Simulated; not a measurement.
# Ti (Titanium) (101): surface energy and levels

This session takes Ti (Titanium) and sets out to cut the (101) surface, relax it and get its surface energy and levels.

Program: an electronic-structure code. Level of theory: DFT PBEsol, scalar-relativistic, plane waves, PAW. These are calculated values, not measurements.

1 further run of the same task is left out (set aside as unsound or not needed).

### Step 1. The starting structure

The structure is hexagonal, space group P6_3/mmc (No. 194). Conventional cell: a = 2.900 Å, b = 2.900 Å, c = 4.591 Å, α = 90.00°, β = 90.00°, γ = 120.00°. Around Ti (site symmetry -6m2) lie 12 Ti at 2.84 to 2.90 Å.

Structure file:

```xyz
2
Lattice="2.9005 0.0000 0.0000 -1.4502 2.5119 0.0000 0.0000 0.0000 4.5909" Properties=species:S:1:pos:R:3 pbc="T T T"
Ti    0.0000    1.6746    1.1477
Ti    1.4502    0.8373    3.4432
```

This cell was relaxed beforehand with the same method: volume 16.72 Å³/atom, gap on the mesh none (metal).

### Step 2. Bulk reference on the slab's mesh

Input file input.yaml:

```yaml
crystal:
  lattice:
    - [2.9004758373, 0.0, 0.0]
    - [-1.4502379187, 5.2331757104, 0.0]
    - [1.4502379187, 1.2056866445, 2.2036083539]
  atoms:
    - { symbol: Ti, position: [0.0833333333, 0.75, 0.5833333333] }
    - { symbol: Ti, position: [0.9166666667, 0.25, 0.4166666667] }
basis:
  ecutwfc: 420
kpoints:
  mp_grid: { grid: [12, 7, 16] }
hamiltonian:
  xc: pbesol
scf:
  occupations: { method: gaussian, width: 0.1 }
output:
  forces: true
  stress: true
  eigenvalues: true
```

Started as:

```bash
$ dft run input.yaml --threads 1 --pin off --max-ram 2560MiB --backend cpu --events-out ev --progress --plain --runs-dir out
```

Output, shortened:

```text
Warning: crystal.symmetry: narrowed to the stabiliser of the k-point mesh — unitary ops 24 → 2; excluded 22 operations that carry a point of the 12×7×16 mesh (shift [0, 0, 0]) off the mesh (the run samples exactly the mesh kpoints.mp_grid names, as under crystal.symmetry.detect: false, [...]
Warning: RAYON_NUM_THREADS=1 ignored (pool sized by the plan → 1); use --threads N
[...]
Pseudopotentials: kind: paw
Pseudopotential: Ti, paw, valence charge 12, recommended cutoff 420 eV (normal), Ti.paw
Functional definition: PBEsol
[...]
Crystal: 2 atoms, lattice volume = 33.448 Å³
Basis set: ecut = 420 eV, 627 PW (Γ), exchange–correlation on 40×80×40 points (8 copies of the dense FFT grid, shifted against one another)
Bands: 16, of which v1, the nominal top of the filled ones, is band 12 counted from 1 (11 counted from 0)
Symmetry: 2 space group operations
k-points: 674 of 1344
[...]
SCF iter   6: F=-4947.797380 eV  HF=-4947.797380 eV  |F-HF|=2.33e-8  |Δ(HF+E_count)|=   2.66e-7  Δρ=5.95e-6  dr2=2.70e-8  ethr=4.17e-10  ⟨swp⟩=2.1  Hψ=38494  notcnv=0
[...]
SCF converged after 6 iterations
Free energy (F): -4947.797380 eV
[...]
E sigma→0 (E₀):  -4947.792433 eV
Entropy (-TS):   -0.009893 eV (-4.947 meV/atom)
Fermi energy:    13.865692 eV
[...]
--- Forces (eV/Å), atoms counted from 1 ---
  atom   1  Ti     0.00022340    -0.00235279    -0.00231655
  atom   2  Ti    -0.00022340     0.00235279     0.00231655
[...]
--- Stress (GPa, compression-positive) ---
       -0.043125      -0.029994       0.002439
       -0.029993       0.045672       0.038026
        0.002439       0.038026       0.066353
  P = ⅓ Tr σ = 0.0230 GPa (0.230 kbar)
--- Band table (eV; the first three rows and the last of 674) ---
  k-point 0: bands = ["-42.6622", "-42.4976", "-19.4220", "-18.6878", "-18.6870", "-18.6044", "-18.5722", "-18.5714", "7.5852", "11.0742", "14.6536", "14.6537", "14.7408", "14.7879", "15.1864", "15.1865"]
[...]
```

It took 19 s on 1 thread of Arm Neoverse V1, shared host; peak memory 0.56 GiB.

Bulk reference and slab share their plane, in-plane mesh and smearing. Its energy with the smearing taken to zero: -2473.8962 eV/atom.

### Step 3. Cutting the (101) slab

Planes are indexed in the bulk's conventional cell (P6_3/mmc (No. 194)), a = 2.900 Å, b = 2.900 Å, c = 4.591 Å, α = 90.00°, β = 90.00°, γ = 120.00°.

The slab is a (101) slab, 11.4 Å thick as cut, with 15 Å of vacuum; its outer planes are Ti (top) and Ti (bottom).

The slab as cut. Its planes from the bottom up:

```
plane  atoms per cell  height over the lowest (Å)
    1              Ti                        0.00
    2              Ti                        0.37
    3              Ti                        2.20
    4              Ti                        2.57
    5              Ti                        4.41
    6              Ti                        4.77
    7              Ti                        6.61
    8              Ti                        6.98
    9              Ti                        8.81
   10              Ti                        9.18
   11              Ti                       11.02
   12              Ti                       11.39
```

(Continued in part 2 of 3.)
